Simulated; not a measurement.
# Cl: a listed cell, distorted in several ways

Aim: see how energy, forces, stress and gap of Cl answer to moves of single atoms, random distortions, further strains and shifts, swapped elements, distortions that keep the symmetry. Nothing is relaxed unless a step says so.

Method: DFT PBEsol, scalar-relativistic, plane waves, PAW.

1 further run of the same task is left out (set aside as unsound or not needed).

### Step 1. Starting point

The structure is orthorhombic, space group Cmce (No. 64). The conventional cell has a = 6.240 Å, b = 4.480 Å, c = 8.260 Å, α = 90.00°, β = 90.00°, γ = 90.00°. Cl (site symmetry m) has 1 Cl at 2.02 Å as nearest neighbours.

As a file:

```cif
data_structure
_symmetry_space_group_name_H-M 'P 1'
_symmetry_Int_Tables_number 1
_cell_length_a 3.8408
_cell_length_b 3.8408
_cell_length_c 8.2600
_cell_angle_alpha 90.000
_cell_angle_beta 90.000
_cell_angle_gamma 71.353
_cell_volume 115.45
loop_
_atom_site_label
_atom_site_type_symbol
_atom_site_fract_x
_atom_site_fract_y
_atom_site_fract_z
_atom_site_occupancy
Cl1 Cl 0.13000 0.87000 0.10000 1
Cl2 Cl 0.63000 0.37000 0.40000 1
Cl3 Cl 0.87000 0.13000 0.90000 1
Cl4 Cl 0.37000 0.63000 0.60000 1
```

The structure comes from the Crystallography Open Database.

### Step 2. A change within a subgroup

What differs from the listed cell: strain xx, yy, zz, yz, xz, xy = +2.0, -0.3, +6.8, +0.3, +0.2, +1.2 %; atoms moved by 0.25 Å root mean square, at most 0.37 Å.

File input.yaml:

```yaml
crystal:
  lattice:
    - [3.1556416, -2.1967728, 0.0008136]
    - [3.2071616, 2.2685328, 0.0121032]
    - [0.0170982, 0.0208152, 8.823332]
  atoms:
    - { symbol: Cl, position: [0.1394921016, 0.8697867445, 0.0954079903] }
    - { symbol: Cl, position: [0.6312181777, 0.3876824634, 0.3972857143] }
    - { symbol: Cl, position: [0.9203016827, 0.0343329327, 0.9134237288] }
    - { symbol: Cl, position: [0.3089858059, 0.7082000916, 0.5938825666] }
basis:
  ecutwfc: 420
kpoints:
  mp_grid: { grid: [8, 8, 4] }
hamiltonian:
  xc: pbesol
scf:
  occupations: { method: gaussian, width: 0.02 }
output:
  forces: true
  stress: true
  eigenvalues: true
  populations: true
```

Run with:

```sh
> dft run input.yaml --threads 1 --pin off --max-ram 1331MiB --backend cpu --events-out ev --progress --plain --runs-dir out
```

The log of the run, shortened:

```text
Warning: RAYON_NUM_THREADS=1 ignored (pool sized by the plan → 1); use --threads N
[...]
Pseudopotentials: kind: paw
Pseudopotential: Cl, paw, valence charge 7, recommended cutoff 420 eV (normal), Cl.paw
Functional definition: PBEsol
[...]
Crystal: 4 atoms, lattice volume = 125.326 Å³
Basis set: ecut = 420 eV, 2473 PW (Γ), exchange–correlation on 54×54×120 points (8 copies of the dense FFT grid, shifted against one another)
Bands: 18, of which v1, the nominal top of the filled ones, is band 14 counted from 1 (13 counted from 0)
Symmetry: 1 space group operations
Space group: P1 (ITA 1), of the structure as read, at distance tolerance 5.0e-5 Å
k-points: 132 of 256 (time reversal used)
[...]
SCF iter   1: F=—  HF=-4242.295016 eV  |F-HF|=—  |Δ(HF+E_count)|=         —  Δρ=3.42e-3  dr2=1.43e-2  ethr=1.77e-3  ⟨swp⟩=6.8  Hψ=14196  notcnv=0
[...]
SCF iter   7: F=-4242.292828 eV  HF=-4242.292828 eV  |F-HF|=6.75e-8  |Δ(HF+E_count)|=   7.47e-7  Δρ=4.81e-6  dr2=4.63e-8  ethr=3.57e-10  ⟨swp⟩=6.2  Hψ=10951  notcnv=0
[...]
SCF converged after 7 iterations
Free energy (F): -4242.292828 eV
[...]
E sigma→0 (E₀):  -4242.292828 eV
Fermi energy:    0.595395 eV
[...]
--- Forces (eV/Å), atoms counted from 1 ---
  atom   1  Cl     0.42370012    -2.32195411     4.35797056
  atom   2  Cl     0.02664130     1.66137594     1.67462195
  atom   3  Cl    -0.42029215     2.33815405    -4.42241903
  atom   4  Cl    -0.03005079    -1.67755825    -1.61018458
[...]
--- Stress (GPa, compression-positive) ---
        0.222494      -0.549135       0.828975
       -0.549134      -0.479114      -8.656216
        0.828975      -8.656217       3.420735
  P = ⅓ Tr σ = 1.0547 GPa (10.547 kbar)
--- Band table (eV; the first three rows and the last of 132) ---
  k-point 0: bands = ["-18.5489", "-15.1038", "-12.6790", "-12.1942", "-5.9407", "-4.0418", "-3.8664", "-3.5644", "-1.6365", "-1.2792", "-0.8446", "-0.4938", "-0.2556", "-0.1020", "1.2301", "3.9423", "6.0312", "7.3370"]
[...]
--- Löwdin populations: 4 sites ---
  site symbol       q [e]
     0     Cl      6.8798
     1     Cl      7.0178
     2     Cl      6.8780
     3     Cl      7.0147
  spilling = 0.007487 (of n_electrons = 28.000000)
```

Wall time 48 s (1 thread of an x86-64 CPU, shared host); peak memory 0.51 GiB.

Per atom:

```csv
atom,Löwdin electrons
Cl1,6.88
Cl2,7.02
Cl3,6.88
Cl4,7.01
```

The Löwdin counts miss 0.21 of the 28 electrons, which the atomic orbitals do not span, so they are no charges.

### Step 3. A change within a subgroup

Against the listed cell: strain xx, yy, zz, yz, xz, xy = +10.9, +1.7, +2.2, -5.7, +0.0, +0.0 %; atoms moved by 0.06 Å root mean square, at most 0.08 Å.

File input.yaml:

```yaml
crystal:
  lattice:
    - [3.4612344, -2.2773632, 0.1287328]
    - [3.4612344, 2.2773632, -0.1287328]
    - [0.0, -0.4747022, 8.442133]
  atoms:
    - { symbol: Cl, position: [0.1264712783, 0.8735287217, 0.0930808708] }
    - { symbol: Cl, position: [0.6315815995, 0.3684184005, 0.4097783517] }
    - { symbol: Cl, position: [0.8807985926, 0.1192014074, 0.899500681] }
    - { symbol: Cl, position: [0.3611485296, 0.6388514704, 0.5976400965] }
basis:
  ecutwfc: 420
kpoints:
  mp_grid: { grid: [8, 8, 4] }
hamiltonian:
  xc: pbesol
scf:
  occupations: { method: gaussian, width: 0.02 }
output:
  forces: true
  stress: true
  eigenvalues: true
```

Run with:

```sh
> dft run input.yaml --threads 1 --pin off --max-ram 1331MiB --backend cpu --events-out ev --progress --plain --runs-dir out
```

The log of the run, shortened:

```text
Warning: RAYON_NUM_THREADS=1 ignored (pool sized by the plan → 1); use --threads N
[...]
Pseudopotentials: kind: paw
Pseudopotential: Cl, paw, valence charge 7, recommended cutoff 420 eV (normal), Cl.paw
Functional definition: PBEsol
[...]
Crystal: 4 atoms, lattice volume = 132.667 Å³
Basis set: ecut = 420 eV, 2583 PW (Γ), exchange–correlation on 60×60×120 points (8 copies of the dense FFT grid, shifted against one another)
Bands: 18, of which v1, the nominal top of the filled ones, is band 14 counted from 1 (13 counted from 0)
Symmetry: 2 space group operations
Space group: Cm (ITA 8), of the structure as read, at distance tolerance 5.1e-5 Å
k-points: 78 of 256 (time reversal used)
[...]
SCF iter   1: F=—  HF=-4242.915309 eV  |F-HF|=—  |Δ(HF+E_count)|=         —  Δρ=2.99e-3  dr2=1.55e-2  ethr=1.77e-3  ⟨swp⟩=6.5  Hψ=8168  notcnv=0
[...]
SCF iter   7: F=-4242.912278 eV  HF=-4242.912278 eV  |F-HF|=4.03e-8  |Δ(HF+E_count)|=   3.52e-7  Δρ=3.36e-6  dr2=1.79e-8  ethr=3.57e-10  ⟨swp⟩=6.0  Hψ=6429  notcnv=0
[...]
SCF converged after 7 iterations
Free energy (F): -4242.912278 eV
[...]
E sigma→0 (E₀):  -4242.912278 eV
Fermi energy:    0.548997 eV
[...]
--- Forces (eV/Å), atoms counted from 1 ---
  atom   1  Cl     0.00000000     0.79498694    -0.99957663
  atom   2  Cl     0.00000000    -1.45432024    -2.11171872
  atom   3  Cl    -0.00000000    -0.78604179     1.01036585
  atom   4  Cl    -0.00000000     1.44537999     2.10093373
[...]
--- Stress (GPa, compression-positive) ---
       -0.183020       0.000000       0.000000
        0.000000       0.547590       4.542337
        0.000000       4.542337       0.855040
  P = ⅓ Tr σ = 0.4065 GPa (4.065 kbar)
--- Band table (eV; the first three rows and the last of 78) ---
  k-point 0: bands = ["-17.7910", "-16.6170", "-13.0956", "-12.3813", "-5.9047", "-5.1316", "-3.5809", "-3.3642", "-3.0019", "-2.7540", "-1.2903", "-0.8554", "-0.7549", "-0.3777", "1.4777", "3.2811", "5.7418", "6.7569"]
[...]
```

Wall time 24 s (1 thread of an x86-64 CPU, shared host); peak memory 0.44 GiB.

### Step 4. One element swapped, cell strained: Cl → I, first probe

What differs from the listed cell: I takes all sites of Cl, and lengths are scaled by 1.218 as a first guess of the size; strain xx, yy, zz, yz, xz, xy = +3.2, +3.2, +3.2, +0.0, +0.0, +0.0 %.

File input.yaml:

```yaml
crystal:
  lattice:
    - [3.9199068847, -2.8142921224, 0.0]
    - [3.9199068847, 2.8142921224, 0.0]
    - [0.0, 0.0, 10.3777022012]
  atoms:
    - { symbol: I, position: [0.13, 0.87, 0.1] }
    - { symbol: I, position: [0.63, 0.37, 0.4] }
    - { symbol: I, position: [0.87, 0.13, 0.9] }
    - { symbol: I, position: [0.37, 0.63, 0.6] }
basis:
  ecutwfc: 420
kpoints:
  mp_grid: { grid: [4, 4, 2] }
hamiltonian:
  xc: pbesol
scf:
  occupations: { method: gaussian, width: 0.1 }
output:
  forces: true
  stress: true
  eigenvalues: true
```

Run with:

```sh
> dft run input.yaml --threads 1 --pin off --max-ram 1331MiB --backend cpu --events-out ev --progress --plain --runs-dir out
```

The log of the run, shortened:

```text
[...]
SCF converged after 6 iterations
Free energy (F): -29728.137101 eV
[...]
E sigma→0 (E₀):  -29728.137101 eV
Fermi energy:    2.811098 eV
[...]
--- Forces (eV/Å), atoms counted from 1 ---
  atom   1  I      0.00000000    -1.13222254     1.73408615
  atom   2  I      0.00000000    -1.13222254    -1.73408615
  atom   3  I     -0.00000000     1.13222254    -1.73408615
  atom   4  I     -0.00000000     1.13222254     1.73408615
[...]
--- Stress (GPa, compression-positive) ---
       -0.441831       0.000000      -0.000000
        0.000000       1.449537      -0.000000
       -0.000000      -0.000000       3.717845
  P = ⅓ Tr σ = 1.5752 GPa (15.752 kbar)
--- Band table (eV; the first three rows and the last of 14) ---
[...]
```

Wall time 13 s (1 thread of an x86-64 CPU, shared host); peak memory 0.47 GiB.

### Step 5. One element swapped, cell strained: Cl → I

Changes to input.yaml since step 4:

```diff
@@ -13,3 +13,3 @@
 kpoints:
-  mp_grid: { grid: [4, 4, 2] }
+  mp_grid: { grid: [6, 6, 4] }
 hamiltonian:
@@ -17,3 +17,3 @@
 scf:
-  occupations: { method: gaussian, width: 0.1 }
+  occupations: { method: gaussian, width: 0.02 }
 output:
```

Run with:

```sh
> dft run input.yaml --threads 1 --pin off --max-ram 1331MiB --backend cpu --events-out ev --progress --plain --runs-dir out
```

The log of the run, shortened:

```text
Warning: RAYON_NUM_THREADS=1 ignored (pool sized by the plan → 1); use --threads N
[...]
Pseudopotentials: kind: paw
Pseudopotential: I, paw, valence charge 17, recommended cutoff 420 eV (normal), I.paw
Functional definition: PBEsol
[...]
Crystal: 4 atoms, lattice volume = 228.969 Å³
Basis set: ecut = 420 eV, 4459 PW (Γ), exchange–correlation on 72×72×144 points (8 copies of the dense FFT grid, shifted against one another)
Bands: 41, of which v1, the nominal top of the filled ones, is band 34 counted from 1 (33 counted from 0)
Symmetry: 8 space group operations
Space group: Cmce (ITA 64), of the structure as read, at distance tolerance 6.1e-5 Å
k-points: 39 of 144
[...]
SCF iter   1: F=—  HF=-29728.133643 eV  |F-HF|=—  |Δ(HF+E_count)|=         —  Δρ=1.79e-3  dr2=4.33e-3  ethr=1.77e-3  ⟨swp⟩=10.5  Hψ=8151  notcnv=0  defer=2
[...]
SCF iter   6: F=-29728.136646 eV  HF=-29728.136645 eV  |F-HF|=3.06e-7  |Δ(HF+E_count)|=   5.90e-6  Δρ=5.52e-6  dr2=8.48e-8  ethr=1.47e-10  ⟨swp⟩=10.6  Hψ=8335  notcnv=0
[...]
SCF converged after 6 iterations
Free energy (F): -29728.136646 eV
[...]
E sigma→0 (E₀):  -29728.136646 eV
Fermi energy:    2.807536 eV
[...]
--- Forces (eV/Å), atoms counted from 1 ---
  atom   1  I      0.00000000    -1.13242569     1.73550210
  atom   2  I      0.00000000    -1.13242569    -1.73550210
  atom   3  I     -0.00000000     1.13242569    -1.73550210
  atom   4  I     -0.00000000     1.13242569     1.73550210
[...]
--- Stress (GPa, compression-positive) ---
       -0.434336       0.000000       0.000000
        0.000000       1.448678       0.000000
        0.000000       0.000000       3.719015
  P = ⅓ Tr σ = 1.5778 GPa (15.778 kbar)
--- Band table (eV; the first three rows and the last of 39) ---
[...]
```

Run time: 35 s. Hardware: 1 thread of an x86-64 CPU, shared host; peak memory 0.58 GiB.

### Step 6. A change within the space group

The change: strain xx, yy, zz, yz, xz, xy = -0.8, -2.4, -2.3, +0.0, +0.0, +0.0 %; atoms moved by 0.10 Å root mean square, at most 0.10 Å.

File input.yaml:

```yaml
crystal:
  lattice:
    - [3.0938232, -2.1865536, 0.0]
    - [3.0938232, 2.1865536, 0.0]
    - [0.0, 0.0, 8.0706808]
  atoms:
    - { symbol: Cl, position: [0.1509283595, 0.8490716405, 0.0957900563] }
    - { symbol: Cl, position: [0.6509283595, 0.3490716405, 0.4042099437] }
    - { symbol: Cl, position: [0.8490716405, 0.1509283595, 0.9042099437] }
    - { symbol: Cl, position: [0.3490716405, 0.6509283595, 0.5957900563] }
basis:
  ecutwfc: 420
kpoints:
  mp_grid: { grid: [8, 8, 4] }
hamiltonian:
  xc: pbesol
scf:
  occupations: { method: gaussian, width: 0.02 }
output:
  forces: true
  stress: true
  eigenvalues: true
```

Run with:

```sh
> dft run input.yaml --threads 1 --pin off --max-ram 1331MiB --backend cpu --events-out ev --progress --plain --runs-dir out
```

The log of the run, shortened:

```text
Warning: RAYON_NUM_THREADS=1 ignored (pool sized by the plan → 1); use --threads N
[...]
Pseudopotentials: kind: paw
Pseudopotential: Cl, paw, valence charge 7, recommended cutoff 420 eV (normal), Cl.paw
Functional definition: PBEsol
[...]
Crystal: 4 atoms, lattice volume = 109.193 Å³
Basis set: ecut = 420 eV, 2127 PW (Γ), exchange–correlation on 54×54×108 points (8 copies of the dense FFT grid, shifted against one another)
Bands: 18, of which v1, the nominal top of the filled ones, is band 14 counted from 1 (13 counted from 0)
Symmetry: 8 space group operations
Space group: Cmce (ITA 64), of the structure as read, at distance tolerance 4.8e-5 Å
k-points: 63 of 256
[...]
SCF iter   1: F=—  HF=-4243.092318 eV  |F-HF|=—  |Δ(HF+E_count)|=         —  Δρ=3.77e-3  dr2=1.46e-2  ethr=1.77e-3  ⟨swp⟩=6.3  Hψ=6223  notcnv=0
[...]
SCF iter   6: F=-4243.091207 eV  HF=-4243.091207 eV  |F-HF|=8.15e-8  |Δ(HF+E_count)|=   1.39e-6  Δρ=6.15e-6  dr2=3.59e-8  ethr=3.57e-10  ⟨swp⟩=6.7  Hψ=5698  notcnv=0
[...]
SCF converged after 6 iterations
Free energy (F): -4243.091207 eV
[...]
E sigma→0 (E₀):  -4243.091207 eV
Fermi energy:    2.102583 eV
[...]
--- Forces (eV/Å), atoms counted from 1 ---
  atom   1  Cl     0.00000000     0.44545086    -0.14474519
  atom   2  Cl     0.00000000     0.44545086     0.14474519
  atom   3  Cl    -0.00000000    -0.44545086     0.14474519
  atom   4  Cl    -0.00000000    -0.44545086    -0.14474519
[...]
--- Stress (GPa, compression-positive) ---
        0.641047       0.000000       0.000000
        0.000000      -1.353959       0.000000
        0.000000       0.000000      -2.454157
  P = ⅓ Tr σ = -1.0557 GPa (-10.557 kbar)
--- Band table (eV; the first three rows and the last of 63) ---
  k-point 0: bands = ["-15.6864", "-15.4549", "-11.7152", "-11.1495", "-4.3755", "-3.6454", "-1.7586", "-1.3794", "-1.0709", "-1.0629", "0.0538", "0.1518", "0.6753", "0.7698", "3.3070", "3.7179", "7.8812", "8.7534"]
[...]
```

Wall time 11 s (1 thread of an x86-64 CPU, shared host); peak memory 0.41 GiB.

(Continued in part 2 of 2.)
